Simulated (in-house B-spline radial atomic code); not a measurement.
# Re⁺: a fraction of an electron removed from 6s, part 2 of 2

How does the B97-1 energy of Re⁺ change when part of an electron is removed from 6s?

Calculated with an in-house B-spline radial atomic code; scalar-relativistic (X2C) B97-1, spin-polarised. How does the B97-1 energy of Re⁺ change when part of an electron is removed from 6s? Earlier steps stand in the parts before.

### 8 0.57 electron removed from 6s

Input settings:

```ini
Z = 75
electrons = 73.43
configuration = [Xe] 4f14 5d5 6s0.43
hamiltonian = x2c
method = b97_1
spin_polarised = True
nucleus = fermi
rms_radius = 5.3698
mass_number = 187
atomic_mass = 186.955752217
speed_of_light = 137.035999084
```

From the record:

```text
status: converged
iterations: 10
energy [hartree]: {"total": -16692.9807737, "kinetic": 18884.660517, "nuclear": -41749.3647401, "coulomb": 6508.04311466, "exact_exchange": -69.5377088206, "xc": -266.781956413}
orbitals [hartree, bohr; first row names the columns]:
  - ["name", "occ", "eps", "<r>"]
  - ["1s up", 1.0, -2629.5864, 0.017226]
  - ["1s down", 1.0, -2629.5864, 0.017226]
  - ["2s up", 1.0, -457.40286, 0.075403]
  - ["2s down", 1.0, -457.39149, 0.075402]
  - ["2p up", 3.0, -400.63705, 0.067775]
  - ["2p down", 3.0, -400.62721, 0.067774]
  - ["3s up", 1.0, -106.75099, 0.19689]
  - ["3s down", 1.0, -106.74686, 0.19688]
  - ["3p up", 3.0, -89.863406, 0.19709]
  - ["3p down", 3.0, -89.858948, 0.19709]
  - ["3d up", 5.0, -70.037337, 0.17923]
  - ["3d down", 5.0, -70.028577, 0.17923]
  - ["4s up", 1.0, -22.876283, 0.44069]
  - ["4s down", 1.0, -22.865605, 0.44075]
  - ["4p up", 3.0, -17.285759, 0.46776]
  - ["4p down", 3.0, -17.275771, 0.46778]
  - ["4d up", 5.0, -10.088003, 0.50035]
  - ["4d down", 5.0, -10.074544, 0.50027]
  - ["5s up", 1.0, -3.7505843, 1.0455]
  - ["5s down", 1.0, -3.6461256, 1.0356]
  - ["5p up", 3.0, -2.3398938, 1.215]
  - ["5p down", 3.0, -2.1967779, 1.2027]
  - ["4f up", 7.0, -2.1545255, 0.58169]
  - ["4f down", 7.0, -2.1355822, 0.57646]
  - ["5d up", 5.0, -0.73453169, 1.7815]
  - ["6s up", 0.43, -0.62495157, 2.7587]
sum_r [bohr^k]: {"-1": 576.1867, "1": 40.18666, "2": 46.10522}
energy_minus_base [hartree]: 0.323725034
```

Wall time 0.4 s (1 thread, shared host).

### 9 0.65 electron removed from 6s

Changes to the settings of step 8:

```diff
@@ -1,4 +1,4 @@
 Z = 75
-electrons = 73.43
-configuration = [Xe] 4f14 5d5 6s0.43
+electrons = 73.35
+configuration = [Xe] 4f14 5d5 6s0.35
 hamiltonian = x2c
```

From the record:

```text
status: converged
iterations: 10
energy [hartree]: {"total": -16692.9301322, "kinetic": 18884.5929956, "nuclear": -41747.3211394, "coulomb": 6506.1003012, "exact_exchange": -69.5350492631, "xc": -266.767240306}
orbitals [hartree, bohr; first row names the columns]:
  - ["name", "occ", "eps", "<r>"]
  - ["1s up", 1.0, -2629.6132, 0.017226]
  - ["1s down", 1.0, -2629.6132, 0.017226]
  - ["2s up", 1.0, -457.42934, 0.075403]
  - ["2s down", 1.0, -457.41798, 0.075402]
  - ["2p up", 3.0, -400.66357, 0.067775]
  - ["2p down", 3.0, -400.65371, 0.067774]
  - ["3s up", 1.0, -106.77744, 0.19689]
  - ["3s down", 1.0, -106.77337, 0.19688]
  - ["3p up", 3.0, -89.889896, 0.19709]
  - ["3p down", 3.0, -89.885458, 0.19709]
  - ["3d up", 5.0, -70.063834, 0.17923]
  - ["3d down", 5.0, -70.055063, 0.17923]
  - ["4s up", 1.0, -22.902721, 0.44069]
  - ["4s down", 1.0, -22.892123, 0.44075]
  - ["4p up", 3.0, -17.312246, 0.46775]
  - ["4p down", 3.0, -17.302289, 0.46778]
  - ["4d up", 5.0, -10.114496, 0.50034]
  - ["4d down", 5.0, -10.101052, 0.50027]
  - ["5s up", 1.0, -3.7770108, 1.0456]
  - ["5s down", 1.0, -3.6724799, 1.0356]
  - ["5p up", 3.0, -2.3665317, 1.2147]
  - ["5p down", 3.0, -2.2231782, 1.2028]
  - ["4f up", 7.0, -2.1810066, 0.58169]
  - ["4f down", 7.0, -2.1620685, 0.57645]
  - ["5d up", 5.0, -0.75977252, 1.776]
  - ["6s up", 0.35, -0.64109655, 2.7514]
sum_r [bohr^k]: {"-1": 576.1594, "1": 39.93536, "2": 45.26868}
energy_minus_base [hartree]: 0.374366567
```

It took 0.41 s on 1 thread, shared host.

### 10 0.76 electron removed from 6s

Changes to the settings of step 9:

```diff
@@ -1,4 +1,4 @@
 Z = 75
-electrons = 73.35
-configuration = [Xe] 4f14 5d5 6s0.35
+electrons = 73.24
+configuration = [Xe] 4f14 5d5 6s0.24
 hamiltonian = x2c
```

From the record:

```text
status: converged
iterations: 10
energy [hartree]: {"total": -16692.8583863, "kinetic": 18884.4975921, "nuclear": -41744.4882593, "coulomb": 6503.4114669, "exact_exchange": -69.5320735753, "xc": -266.747112442}
orbitals [hartree, bohr; first row names the columns]:
  - ["name", "occ", "eps", "<r>"]
  - ["1s up", 1.0, -2629.6502, 0.017226]
  - ["1s down", 1.0, -2629.6505, 0.017226]
  - ["2s up", 1.0, -457.46604, 0.075403]
  - ["2s down", 1.0, -457.45469, 0.075402]
  - ["2p up", 3.0, -400.70031, 0.067775]
  - ["2p down", 3.0, -400.69044, 0.067774]
  - ["3s up", 1.0, -106.8141, 0.19689]
  - ["3s down", 1.0, -106.81011, 0.19688]
  - ["3p up", 3.0, -89.926603, 0.19709]
  - ["3p down", 3.0, -89.922196, 0.19709]
  - ["3d up", 5.0, -70.100551, 0.17923]
  - ["3d down", 5.0, -70.091765, 0.17923]
  - ["4s up", 1.0, -22.939354, 0.44069]
  - ["4s down", 1.0, -22.92887, 0.44075]
  - ["4p up", 3.0, -17.348949, 0.46775]
  - ["4p down", 3.0, -17.339037, 0.46778]
  - ["4d up", 5.0, -10.151208, 0.50034]
  - ["4d down", 5.0, -10.137785, 0.50027]
  - ["5s up", 1.0, -3.8136168, 1.0457]
  - ["5s down", 1.0, -3.7089966, 1.0356]
  - ["5p up", 3.0, -2.403417, 1.2143]
  - ["5p down", 3.0, -2.2597511, 1.2028]
  - ["4f up", 7.0, -2.2177007, 0.58169]
  - ["4f down", 7.0, -2.1987715, 0.57644]
  - ["5d up", 5.0, -0.79468505, 1.7686]
  - ["6s up", 0.24, -0.66339459, 2.7416]
sum_r [bohr^k]: {"-1": 576.1214, "1": 39.59236, "2": 44.13567}
energy_minus_base [hartree]: 0.446112433
```

Wall time 0.41 s (1 thread, shared host).

### 11 0.98 electron removed from 6s

Changes to the settings of step 10:

```diff
@@ -1,4 +1,4 @@
 Z = 75
-electrons = 73.24
-configuration = [Xe] 4f14 5d5 6s0.24
+electrons = 73.02
+configuration = [Xe] 4f14 5d5 6s0.02
 hamiltonian = x2c
```

From the record:

```text
status: converged
iterations: 10
energy [hartree]: {"total": -16692.7074981, "kinetic": 18884.2979182, "nuclear": -41738.7423632, "coulomb": 6497.97267988, "exact_exchange": -69.5285091408, "xc": -266.707223756}
orbitals [hartree, bohr; first row names the columns]:
  - ["name", "occ", "eps", "<r>"]
  - ["1s up", 1.0, -2629.7254, 0.017226]
  - ["1s down", 1.0, -2629.7259, 0.017226]
  - ["2s up", 1.0, -457.54044, 0.075403]
  - ["2s down", 1.0, -457.52912, 0.075402]
  - ["2p up", 3.0, -400.7748, 0.067775]
  - ["2p down", 3.0, -400.7649, 0.067774]
  - ["3s up", 1.0, -106.88841, 0.19689]
  - ["3s down", 1.0, -106.88459, 0.19688]
  - ["3p up", 3.0, -90.001017, 0.19709]
  - ["3p down", 3.0, -89.996672, 0.19709]
  - ["3d up", 5.0, -70.174987, 0.17923]
  - ["3d down", 5.0, -70.166173, 0.17923]
  - ["4s up", 1.0, -23.013612, 0.44069]
  - ["4s down", 1.0, -23.003365, 0.44075]
  - ["4p up", 3.0, -17.423353, 0.46775]
  - ["4p down", 3.0, -17.413534, 0.46778]
  - ["4d up", 5.0, -10.225627, 0.50033]
  - ["4d down", 5.0, -10.212254, 0.50026]
  - ["5s up", 1.0, -3.887769, 1.0459]
  - ["5s down", 1.0, -3.7830102, 1.0357]
  - ["5p up", 3.0, -2.4780814, 1.2136]
  - ["5p down", 3.0, -2.33385, 1.2028]
  - ["4f up", 7.0, -2.2920791, 0.58169]
  - ["4f down", 7.0, -2.2731752, 0.57642]
  - ["5d up", 5.0, -0.86522966, 1.7543]
  - ["6s up", 0.02, -0.70842697, 2.7231]
sum_r [bohr^k]: {"-1": 576.0445, "1": 38.9149, "2": 41.92675}
energy_minus_base [hartree]: 0.597000664
```

Wall time 0.41 s (1 thread, shared host).

### 12 1 electron removed from 6s

Changes to the settings of step 11:

```diff
@@ -1,4 +1,4 @@
 Z = 75
-electrons = 73.02
-configuration = [Xe] 4f14 5d5 6s0.02
+electrons = 73.0
+configuration = [Xe] 4f14 5d5
 hamiltonian = x2c
```

From the record:

```text
status: converged
iterations: 10
energy [hartree]: {"total": -16692.6932883, "kinetic": 18884.2791827, "nuclear": -41738.214663, "coulomb": 6497.47415594, "exact_exchange": -69.5283437482, "xc": -266.703620215}
orbitals [hartree, bohr; first row names the columns]:
  - ["name", "occ", "eps", "<r>"]
  - ["1s up", 1.0, -2629.7323, 0.017226]
  - ["1s down", 1.0, -2629.7329, 0.017226]
  - ["2s up", 1.0, -457.54727, 0.075403]
  - ["2s down", 1.0, -457.53596, 0.075402]
  - ["2p up", 3.0, -400.78164, 0.067775]
  - ["2p down", 3.0, -400.77174, 0.067774]
  - ["3s up", 1.0, -106.89524, 0.19689]
  - ["3s down", 1.0, -106.89143, 0.19688]
  - ["3p up", 3.0, -90.007849, 0.19709]
  - ["3p down", 3.0, -90.00351, 0.19709]
  - ["3d up", 5.0, -70.181821, 0.17923]
  - ["3d down", 5.0, -70.173004, 0.17923]
  - ["4s up", 1.0, -23.020429, 0.44069]
  - ["4s down", 1.0, -23.010204, 0.44075]
  - ["4p up", 3.0, -17.430183, 0.46775]
  - ["4p down", 3.0, -17.420373, 0.46778]
  - ["4d up", 5.0, -10.232459, 0.50033]
  - ["4d down", 5.0, -10.219091, 0.50026]
  - ["5s up", 1.0, -3.8945727, 1.0459]
  - ["5s down", 1.0, -3.7898044, 1.0357]
  - ["5p up", 3.0, -2.4849282, 1.2135]
  - ["5p down", 3.0, -2.3406499, 1.2028]
  - ["4f up", 7.0, -2.2989071, 0.58169]
  - ["4f down", 7.0, -2.280006, 0.57642]
  - ["5d up", 5.0, -0.87169102, 1.753]
sum_r [bohr^k]: {"-1": 576.0374, "1": 38.85386, "2": 41.72957}
energy_minus_base [hartree]: 0.611210416
```

Run time: 0.38 s. Hardware: 1 thread, shared host.

### 13 Results

This closing draws on all 2 parts.

| fraction | energy change (eV) | less the straight line (eV) | level 6s up (eV) | sum of <r²> (bohr²) |
| --- | --- | --- | --- | --- |
| 0 | 0.0000 | 0.0000 | -13.914 | 52.403 |
| 0.06 | 0.8445 | -0.1534 | -14.236 | 51.710 |
| 0.25 | 3.6467 | -0.5113 | -15.262 | 49.564 |
| 0.37 | 5.5172 | -0.6366 | -15.914 | 48.245 |
| 0.43 | 6.4818 | -0.6699 | -16.240 | 47.596 |
| 0.5 | 7.6320 | -0.6839 | -16.623 | 46.846 |
| 0.57 | 8.8090 | -0.6712 | -17.006 | 46.105 |
| 0.65 | 10.1870 | -0.6237 | -17.445 | 45.269 |
| 0.76 | 12.1393 | -0.5009 | -18.052 | 44.136 |
| 0.98 | 16.2452 | -0.0540 | -19.277 | 41.927 |
| 1 | 16.6319 | 0.0000 | empty | 41.730 |

What this shows: From fraction 0 to 1 the energy changes by 16.632 eV. It sags under the straight line by up to 0.68 eV (at 0.5); exact theory is straight between whole electron numbers, so this convex bend is an error (delocalisation) that favours fractional charges. Slater's transition state, the slope from the orbital energy at fraction 0.5 (Janak's theorem), gives 16.623 eV for the whole step. The tabulated ionisation energy is 16.6 ± 0.5 eV (semi-empirical; NIST Atomic Spectra Database), so the whole step is off by +0.03 eV, and minus the highest level at fraction 0 (13.914 eV) by -2.69 eV. Spin-orbit coupling is left out. 
